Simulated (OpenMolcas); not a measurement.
# Ni³⁺ among point charges: CASSCF and CASPT2 levels and susceptibility

How does a field of 4 point charges split the states of Ni³⁺, and what χT follows?

The numbers are computed with OpenMolcas 26.06 (state-averaged CASSCF and CASPT2, spin-orbit coupling by RASSI with atomic mean-field integrals), except any that are marked as measured or tabulated.

**1. Starting point**

| Property | Result |
| --- | --- |
| Species | Ni³⁺ (nickel, Z = 28, 25 electrons) |
| Basis | ANO-RCC-VDZP [5s4p2d1f], 34 functions |
| Scalar Hamiltonian | DKH2, point nucleus |
| Inactive shells | 1s 2s 2p 3s 3p |
| Active space | 7 electrons in 5 orbitals (3d) |
| Some configurations of this space | 3d7 |
| Orbitals | optimised for each spin and parity, averaged over all roots |

Outer shells as boxes (Hund's rule):

3d7
```
3d [↑↓][↑↓][↑ ][↑ ][↑ ]
```

The ion sits among 4 point charges of -2.5 e arranged as a square (D4h), 1.81 Å from the ion.

The work runs as a chain of OpenMolcas steps in one folder; each step below is one input file. The outputs are cut to the sections that carry results. Labels, J, g values, rates, χT and fits are worked out afterwards by a script from the matrices that RASSI stores. The input lists half of the charges; inversion (Group=XYZ) makes the rest.

**2. Basis and integrals**

a.inp reads:

```
&GATEWAY
Coord
1

Ni 0.0 0.0 0.0
Basis=ANO-RCC-VDZP
Group=XYZ
NoMove
AngMom=0.0 0.0 0.0
AMFI
XField
2 Angstrom 0
1.810000 0.000000 0.000000 -2.500000
0.000000 1.810000 0.000000 -2.500000
&SEWARD
```

Run with:

```bash
> OMP_NUM_THREADS=1 MOLCAS_MEM=1689 MOLCAS_PROJECT=a pymolcas a.inp > a.log
```

Log:

```text
Basis set label: NI.ANO-RCC...5S4P2D1F.

      Electronic valence basis set:
      ------------------
      Associated Effective Charge  28.000000 au
      Associated Actual Charge     28.000000 au
      Nuclear Model: Point charge

      Shell  nPrim  nBasis  Cartesian Spherical Contaminant
         s      21       5        X
         p      15       4        X
         d      10       2                 X
         f       6       1                 X
                  Relativistic Douglas-Kroll-Hess integrals:
                    - DKH order of Hamiltonian: 2
                    - DKH order of Properties : 0
                  Atomic mean-field integrals
```

**3. Reference wave functions, quartets of even parity, 10 roots**

a.inp reads:

```
&RASSCF
FileOrb=start.orb
Symmetry=1
Spin=4
nActEl=7 0 0
Inactive=3 6
Ras2=5 0
CIRoot=10 10 1
SDav=10
CIMx=300
Iter=120 100
PrWF=0.3
OrbListing=Nothing
MaxOrb=0
>>> COPY $Project.JobIph JOB001
```

Run with:

```bash
> OMP_NUM_THREADS=1 MOLCAS_MEM=1689 MOLCAS_PROJECT=a pymolcas a.inp > a.log
```

start.orb holds the contracted functions of the basis, ordered by shell, or the orbitals of the step before.

Log, cut to the lines that bear on the results:

```text
[...]
      Number of active orbitals                  5
[...]
      Spin quantum number                      1.5
[...]
      Active orbitals                            5   0
[...]
      Number of CSFs                            10
      Number of root(s) required                10
[...]
      Convergence after 11 iterations
[...]
      Natural orbitals and occupation numbers for root  1
      sym 1:   1.924057   1.924057   1.075943   1.075943   1.000000
      Natural orbitals and occupation numbers for root  2
      sym 1:   1.000000   1.075943   1.075943   1.924057   1.924057
      Natural orbitals and occupation numbers for root  3
      sym 1:   1.035500   1.964500   1.000000   1.964500   1.035500
::    RASSCF root number  1 Total energy:  -1525.78695483
::    RASSCF root number  2 Total energy:  -1525.78695483
::    RASSCF root number  3 Total energy:  -1525.78596808
[...]
::    RASSCF root number  7 Total energy:  -1525.73264231
::    RASSCF root number  8 Total energy:  -1525.66745610
::    RASSCF root number  9 Total energy:  -1525.66745610
::    RASSCF root number 10 Total energy:  -1525.57683383
```

**4. CASSCF: doublets of even parity, 40 roots**

a.inp reads:

```
&RASSCF
FileOrb=start.orb
Symmetry=1
Spin=2
nActEl=7 0 0
Inactive=3 6
Ras2=5 0
CIRoot=40 40 1
SDav=40
CIMx=300
Iter=120 100
PrWF=0.3
OrbListing=Nothing
MaxOrb=0
>>> COPY $Project.JobIph JOB002
```

Run with:

```bash
> OMP_NUM_THREADS=1 MOLCAS_MEM=1689 MOLCAS_PROJECT=a pymolcas a.inp > a.log
```

Log, cut to the lines that bear on the results:

```text
[...]
      Number of active orbitals                  5
[...]
      Spin quantum number                      0.5
[...]
      Active orbitals                            5   0
[...]
      Number of CSFs                            40
      Number of root(s) required                40
[...]
      Convergence after  7 iterations
[...]
      Natural orbitals and occupation numbers for root  1
      sym 1:   1.981493   1.848749   0.263564   1.129090   1.777104
      Natural orbitals and occupation numbers for root  2
      sym 1:   0.263564   1.981493   1.129090   1.848749   1.777104
      Natural orbitals and occupation numbers for root  3
      sym 1:   1.923532   1.816869   1.058871   1.923532   0.277195
::    RASSCF root number  1 Total energy:  -1525.69964012
::    RASSCF root number  2 Total energy:  -1525.69964012
::    RASSCF root number  3 Total energy:  -1525.69483072
[...]
::    RASSCF root number 27 Total energy:  -1525.58602272
::    RASSCF root number 28 Total energy:  -1525.58602272
::    RASSCF root number 29 Total energy:  -1525.53361228
::    RASSCF root number 30 Total energy:  -1525.53361228
```

**5. State interaction with spin-orbit coupling**

a.inp reads:

```
&RASSI
NrOfJobIphs=2 10 40
1 2 3 4 5 6 7 8 9 10
1 2 3 4 5 6 7 8 9 10 11 12 13 14 15 16 17 18 19 20 21 22 23 24 25 26 27
28 29 30 31 32 33 34 35 36 37 38 39 40
IphNames
JOB001
JOB002
EJob
SpinOrbit
DIPRint=1.0
SOCoupling=1000.0
Subsets=2
Property=9
'ANGMOM' 1 'ANGMOM' 2 'ANGMOM' 3 'MLTPL  1' 1 'MLTPL  1' 2 'MLTPL  1' 3
'AMFI' 1 'AMFI' 2 'AMFI' 3
SOProperty=3
'ANGMOM' 1 'ANGMOM' 2 'ANGMOM' 3
```

Log:

```text
SPIN-FREE ENERGIES:
  (Shifted by EMIN (a.u.) =      -1525.7869548300)

 SF State       Relative EMIN(au)   Rel lowest level(eV)    D:o, cm**(-1)      L_eff

     1             0.0000000000        0.0000000000              0.0000         2.7
     2             0.0000000000        0.0000000000              0.0000         2.7
     3             0.0009867470        0.0268507551            216.5659         2.9
     4             0.0212486242        0.5782045210           4663.5340         3.0
     5             0.0464848519        1.2649172606          10202.2457         3.0
     6             0.0543125176        1.4779188938          11920.2198         2.9
     7             0.0543125176        1.4779188938          11920.2198         2.9
    11             0.0873147102        2.3759543035          19163.3638         4.3
    12             0.0873147102        2.3759543035          19163.3638         4.3
    13             0.0921241051        2.5068246057          20218.9040         4.1
    14             0.0973180116        2.6481580017          21358.8347         3.9
    15             0.1011690901        2.7529511882          22204.0488         4.3
    16             0.1011690901        2.7529511882          22204.0488         4.3
    17             0.1021547166        2.7797714493          22420.3688         4.2
    18             0.1119082345        3.0451781935          24561.0185         3.7
     8             0.1194987297        3.2517260905          26226.9397         1.6
     9             0.1194987297        3.2517260905          26226.9397         1.6
    19             0.1224340606        3.3316005140          26871.1703         2.7
    20             0.1224340606        3.3316005140          26871.1703         2.7
    21             0.1286458826        3.5006328002          28234.5077         4.0
    22             0.1299491622        3.5360968463          28520.5445         4.0
    23             0.1299491622        3.5360968463          28520.5445         4.0
    24             0.1365198876        3.7148953908          29962.6520         2.5
    25             0.1469128704        3.9977028619          32243.6481         4.3
    26             0.1506259575        4.0987411078          33058.5765         4.2
    27             0.1578632111        4.2956768113          34646.9701         2.7
    28             0.1579917205        4.2991737307          34675.1746         3.6
    29             0.1658545337        4.5131317778          36400.8626         3.1
    30             0.1669299368        4.5423949869          36636.8863         4.7
    31             0.1669299368        4.5423949869          36636.8863         4.7
    32             0.1840927054        5.0094177126          40403.6787         4.4
    33             0.1866385141        5.0786926957          40962.4191         4.0
    34             0.1885923107        5.1318582095          41391.2279         4.1
    35             0.1885923107        5.1318582095          41391.2279         4.1
    36             0.2000619046        5.4439617600          43908.5128         4.6
    37             0.2009321060        5.4676411464          44099.4999         2.5
    38             0.2009321060        5.4676411464          44099.4999         2.5
    10             0.2101210035        5.7176837848          46116.2298         1.2
    39             0.2533425511        6.8938020108          55602.2630         3.2
    40             0.2533425511        6.8938020108          55602.2630         3.2
Eigenvalues of complex Hamiltonian:
   -----------------------------------
  (Shifted by EMIN (a.u.) =      -1525.7869548300)

 SO State       Relative EMIN(au)   Rel lowest level(eV)    D:o, cm**(-1)     J-value

     1            -0.0041931230        0.0000000000              0.0000         4.2
     2            -0.0041931230        0.0000000000              0.0000         4.2
     3            -0.0035430297        0.0176899393            142.6790         3.8
     4            -0.0035430297        0.0176899393            142.6790         3.8
     5            -0.0021748137        0.0549209920            442.9677         3.0
     6            -0.0021748137        0.0549209920            442.9677         3.0
     7             0.0009016742        0.1386364929           1118.1787         3.0
     8             0.0009016742        0.1386364929           1118.1787         3.0
     9             0.0030543291        0.1972132169           1590.6319         2.4
    10             0.0030543291        0.1972132169           1590.6319         2.4
    11             0.0054459811        0.2622933833           2115.5388         1.8
    12             0.0054459811        0.2622933833           2115.5388         1.8
    13             0.0204836505        0.6714892132           5415.9258         2.6
    14             0.0204836505        0.6714892132           5415.9258         2.6
    15             0.0212619475        0.6926677533           5586.7422         2.7
    16             0.0212619475        0.6926677533           5586.7422         2.7
    17             0.0458418560        1.3615211399          10981.4086         3.1
    18             0.0458418560        1.3615211399          10981.4086         3.1
    19             0.0464416905        1.3778434666          11113.0570         2.7
    20             0.0464416905        1.3778434666          11113.0570         2.7
    21             0.0486455707        1.4378141012          11596.7528         1.7
    22             0.0486455707        1.4378141012          11596.7528         1.7
    23             0.0528060778        1.5510272678          12509.8786         1.8
    24             0.0528060778        1.5510272678          12509.8786         1.8
    25             0.0562447568        1.6445984906          13264.5814         1.8
    26             0.0562447568        1.6445984906          13264.5814         1.8
    27             0.0594155478        1.7308801087          13960.4896         1.4
    28             0.0594155478        1.7308801087          13960.4896         1.4
    29             0.0850036691        2.4271683612          19576.4331         2.4
    30             0.0850036691        2.4271683612          19576.4331         2.4
    31             0.0862131908        2.4600811232          19841.8924         2.7
    32             0.0862131908        2.4600811232          19841.8924         2.7
    33             0.0949986200        2.6991448308          21770.0712         2.1
    34             0.0949986200        2.6991448308          21770.0712         2.1
    35             0.0961451138        2.7303425168          22021.6975         3.4
    36             0.0961451138        2.7303425168          22021.6975         3.4
    37             0.0985544319        2.7959034019          22550.4817         2.8
    38             0.0985544319        2.7959034019          22550.4817         2.8
    39             0.1006685825        2.8534323697          23014.4842         2.8
    40             0.1006685825        2.8534323697          23014.4842         2.8
    41             0.1067303255        3.0183808007          24344.8830         1.9
Weights of the five most important spin-orbit-free states for each spin-orbit state.

 SO State  Total energy (au)           Spin-free states, spin, and weights
 -------------------------------------------------------------------------------------------------------
    1        -0.004193       3 1.5  0.4862    1 1.5  0.2544    2 1.5  0.2544    4 1.5  0.0024   21 0.5  0.0007
    2        -0.004193       3 1.5  0.4862    2 1.5  0.2544    1 1.5  0.2544    4 1.5  0.0024   21 0.5  0.0007
    3        -0.003543       3 1.5  0.3348    2 1.5  0.3270    1 1.5  0.3270    4 1.5  0.0079    5 1.5  0.0009
    4        -0.003543       3 1.5  0.3348    2 1.5  0.3270    1 1.5  0.3270    4 1.5  0.0079    5 1.5  0.0009
    5        -0.002175       2 1.5  0.4918    1 1.5  0.4918    4 1.5  0.0084    3 1.5  0.0041    5 1.5  0.0021
    6        -0.002175       2 1.5  0.4918    1 1.5  0.4918    4 1.5  0.0084    3 1.5  0.0041    5 1.5  0.0021
    7         0.000902       1 1.5  0.4841    2 1.5  0.4841    3 1.5  0.0256    4 1.5  0.0041    5 1.5  0.0004
    8         0.000902       1 1.5  0.4841    2 1.5  0.4841    3 1.5  0.0256    4 1.5  0.0041    5 1.5  0.0004
    9         0.003054       3 1.5  0.6596    2 1.5  0.1660    1 1.5  0.1660    4 1.5  0.0054    5 1.5  0.0007
   10         0.003054       3 1.5  0.6596    1 1.5  0.1660    2 1.5  0.1660    4 1.5  0.0054    5 1.5  0.0007
   11         0.005446       3 1.5  0.4850    1 1.5  0.2544    2 1.5  0.2544    4 1.5  0.0032   13 0.5  0.0008
   12         0.005446       3 1.5  0.4850    1 1.5  0.2544    2 1.5  0.2544    4 1.5  0.0032   13 0.5  0.0008
```

Time for these steps: 8.5 s (1 thread of Arm Neoverse V2, shared host).

Spin-free states, with their symmetry labels:

| state | degeneracy | E (cm-1) | free-ion L (%) |
| --- | --- | --- | --- |
| 4E | 2 | 0 | F (83) |
| 4A2 | 1 | 217 | F (92) |
| 4B2 | 1 | 4664 | F (100) |
| 4B1 | 1 | 10202 | F (100) |
| 4E | 2 | 11920 | F (96) |
| 2E | 2 | 19163 | H (58) |
| 2A1 | 1 | 20219 | G (62) |
| 2B2 | 1 | 21359 | G (61) |
| 2E | 2 | 22204 | G (47) |
| 2A2 | 1 | 22420 | G (75) |
| 2B1 | 1 | 24561 | G (61) |
| 4E | 2 | 26227 | P (79) |
| 2E | 2 | 26871 | D (34) |
| 2A1 | 1 | 28235 | G (91) |
| 2E | 2 | 28521 | G (81) |
| 2A2 | 1 | 29963 | P (73) |
| 2A2 | 1 | 32244 | H (62) |
| 2A1 | 1 | 33059 | H (62) |
| 2B2 | 1 | 34647 | D (62) |
| 2B1 | 1 | 34675 | G (34) |
| 2A1 | 1 | 36401 | D (59) |
| 2E | 2 | 36637 | H (80) |
| 2A2 | 1 | 40404 | H (72) |
| 2B1 | 1 | 40962 | H (58) |

With spin-orbit coupling:

```tsv
E (cm-1)	Degeneracy	Label	2S+1	g
0.0	2	E1/2	4	1.53 6.33 6.33
142.7	2	E3/2	4	1.00 1.00 4.52
443.0	2	E3/2	4	0.84 0.84 7.81
1118	2	E1/2	4	2.26 4.15 4.15
1591	2	E3/2	4	0.17 0.17 5.27
2116	2	E1/2	4	1.86 1.86 2.19
5416	2	E1/2	4	0.02 0.02 7.15
5587	2	E3/2	4	2.40 3.65 3.65
10981	2	E3/2	4	1.60 4.44 4.44
11113	2	E1/2	4	0.01 0.01 4.89
11597	2	E1/2	4	0.02 0.02 11.65
12510	2	E1/2	4	0.01 0.01 7.56
13265	2	E3/2	4	0.83 0.83 3.61
13960	2	E3/2	4	0.41 0.42 0.42
19576	2	E3/2	2	0.59 0.59 6.62
19842	2	E1/2	2	2.81 2.81 3.44
21770	2	E1/2	2	0.66 0.66 0.90
22022	2	E3/2	2	0.50 3.10 3.10
22550	2	E1/2	2	0.23 3.45 3.45
23014	2	E3/2	2	0.91 2.10 2.10
24345	2	E1/2	2	0.02 1.18 1.18
25491	2	E3/2	2	1.71 1.71 2.64
26580	2	E3/2	4	1.25 1.25 2.91
26776	2	E3/2	4	1.16 1.16 7.18
```

The table of states holds 24 of 37 computed; the rest, higher up, is left out. Principal g values are given for doublets only; a zero marks a field direction without first-order Zeeman splitting.

Powder χT (cm³ K/mol): 2.63 at 2 K, 2.69 at 5 K, 2.80 at 10 K, 3.02 at 20 K, 3.63 at 50 K, 4.16 at 100 K, 4.35 at 150 K, 4.44 at 200 K, 4.48 at 250 K, 4.49 at 300 K.

**6. CASPT2: IPEA 0.25, imaginary shift 0.1 (closed shells correlated: 3s 3p)**

a.inp reads:

```
>>> COPY JOB001 $Project.JobIph
&CASPT2
Multistate=10 1 2 3 4 5 6 7 8 9 10
NoMult
Frozen=2 3
IPEA=0.25
Imaginary=0.1
MaxIter=60
WThr=0.0 0.3 0.05
PrWF=0.5
NoMix
>>> COPY JOB002 $Project.JobIph
&CASPT2
Multistate=40 1 2 3 4 5 6 7 8 9 10 11 12 13 14 15 16 17 18 19 20 21 22
23 24 25 26 27 28 29 30 31 32 33 34 35 36 37 38 39 40
NoMult
Frozen=2 3
IPEA=0.25
Imaginary=0.1
MaxIter=60
WThr=0.0 0.3 0.05
PrWF=0.5
NoMix
```

Run with:

```bash
> OMP_NUM_THREADS=1 MOLCAS_MEM=1689 MOLCAS_PROJECT=a pymolcas a.inp > a.log
```

Log, cut to the lines that bear on the results:

```text
[...]
      Active orbitals                            5   0
[...]
      E2 (Variational):          -0.3801104348
      Total energy:           -1526.1670652648
[...]
::    CASPT2 Root  1     Total energy:  -1526.16706526
::    CASPT2 Root  2     Total energy:  -1526.16706528
[...]
::    CASPT2 Root 27     Total energy:  -1525.97359400
::    CASPT2 Root 28     Total energy:  -1525.97359401
::    CASPT2 Root 29     Total energy:  -1525.92594589
::    CASPT2 Root 30     Total energy:  -1525.92594589
```

Time for this run: 2.5 s (1 thread of Arm Neoverse V2, shared host).

SS-CASPT2: lowest energy less the reference's lowest, -0.3801 hartree; reference weights 0.945 to 0.952.

Spin-free states, with their symmetry labels:

```csv
state,degeneracy,E (cm-1),free-ion L (%)
4E,2,0,F (83)
4A2,1,1325,F (92)
4B2,1,5858,F (100)
4B1,1,12322,F (100)
4E,2,13204,F (96)
2E,2,17915,H (58)
2B2,1,18599,G (61)
2A1,1,20355,G (62)
2E,2,20887,G (47)
2A2,1,22125,G (75)
2B1,1,22446,G (61)
2E,2,23578,D (34)
4E,2,25587,P (79)
2A2,1,26209,P (73)
2A1,1,27019,G (91)
2E,2,27820,G (81)
2A2,1,30739,H (62)
2B2,1,31832,D (62)
2A1,1,32463,H (62)
2B1,1,32811,G (34)
2A1,1,35269,D (59)
2E,2,36337,H (80)
2A2,1,39550,H (72)
2B1,1,40436,H (58)
```

With spin-orbit coupling:

```
E (cm-1)  Degeneracy  Label  2S+1                g
       0           2   E3/2     4   2.90 2.90 2.99
      22           2   E1/2     4   1.11 5.69 5.69
      78           2   E3/2     4   2.71 2.71 6.74
     770           2   E1/2     4   2.86 3.67 3.67
    2080           2   E3/2     4   0.07 0.07 5.74
    2420           2   E1/2     4   2.01 2.01 2.02
    6230           2   E1/2     4   0.01 0.01 7.00
    6380           2   E3/2     4   2.35 3.76 3.76
   12480           2   E1/2     4  0.01 0.01 11.65
   12630           2   E3/2     4   1.70 4.71 4.71
   12700           2   E1/2     4   0.02 0.02 5.45
   13510           2   E1/2     4   0.01 0.01 7.15
   14190           2   E3/2     4   1.26 1.26 3.52
   14870           2   E3/2     4   0.45 0.62 0.62
   17870           2   E3/2     2   1.31 1.31 5.64
   18510           2   E1/2     2   1.81 1.81 3.49
   19140           2   E3/2     2   0.71 1.70 1.70
   21050           2   E1/2     2   0.79 0.79 2.15
   21160           2   E3/2     2   1.49 1.57 1.57
   21420           2   E1/2     2   1.61 1.61 2.08
   22920           2   E3/2     2   0.55 0.75 0.75
   23300           2   E1/2     2   0.46 0.46 1.18
   23620           2   E3/2     2   0.98 1.16 1.16
   24520           2   E1/2     2   0.11 0.43 0.43
```

Powder χT (cm³ K/mol): 1.07 at 2 K, 1.47 at 5 K, 2.09 at 10 K, 2.88 at 20 K, 3.57 at 50 K, 3.75 at 100 K, 3.78 at 150 K, 3.80 at 200 K, 3.81 at 250 K, 3.81 at 300 K.

**7. The methods side by side**

A. CASSCF
B. SS-CASPT2, IPEA 0.25, imaginary shift 0.1 (closed shells correlated: 3s 3p)

```
method  ground state  first state of that spin (cm-1)  first gap with spin-orbit (cm-1)  χT at 300 K
     A            4E                        4A2 216.6                             142.7         4.49
     B            4E                         4A2 1325                              22.4         3.81
```

**8. What came out**

```
                                            quantity                                                                        value
                                              method  SS-CASPT2, IPEA 0.25, imaginary shift 0.1 (closed shells correlated: 3s 3p)
                              spin-free ground state                                               4E, 2-fold in its orbital part
first state of the same spin within the active space                                                             4A2 at 1330 cm⁻¹
                                        lowest level                                            2-fold E3/2, g = 2.90, 2.90, 2.99
                                          next level                                                                    22.4 cm⁻¹
                                         χT at 300 K                                                               3.81 cm³ K/mol
                           effective moment at 300 K                                                                      5.52 μB
```

Cost by method:

| method | time of its own steps | time with the reference |
| --- | --- | --- |
| A. CASSCF | 8.5 s | 8.5 s |
| B. SS-CASPT2, IPEA 0.25, imaginary shift 0.1, +3s 3p | 2.5 s | 11 s |

Times are of one thread on a shared host.

**Reading.** The spin-free ground state (4E) comes to 83 % from free-ion F terms and keeps the highest spin of the shell. χT at 300 K is 3.81, against 1.88 cm³ K/mol for the spin alone, so orbital moment adds to it. An active space of the d shell alone favours high spin; real ions in strong fields can be low spin. Point charges leave out covalency, so the field and the spin state can differ from those of real complexes. With metal d orbitals alone active, the gaps between spin states are rough; where two lie within a few thousand cm-1, their order is open. Point charges carry no covalency, so the field is a model and not that of real ligands.
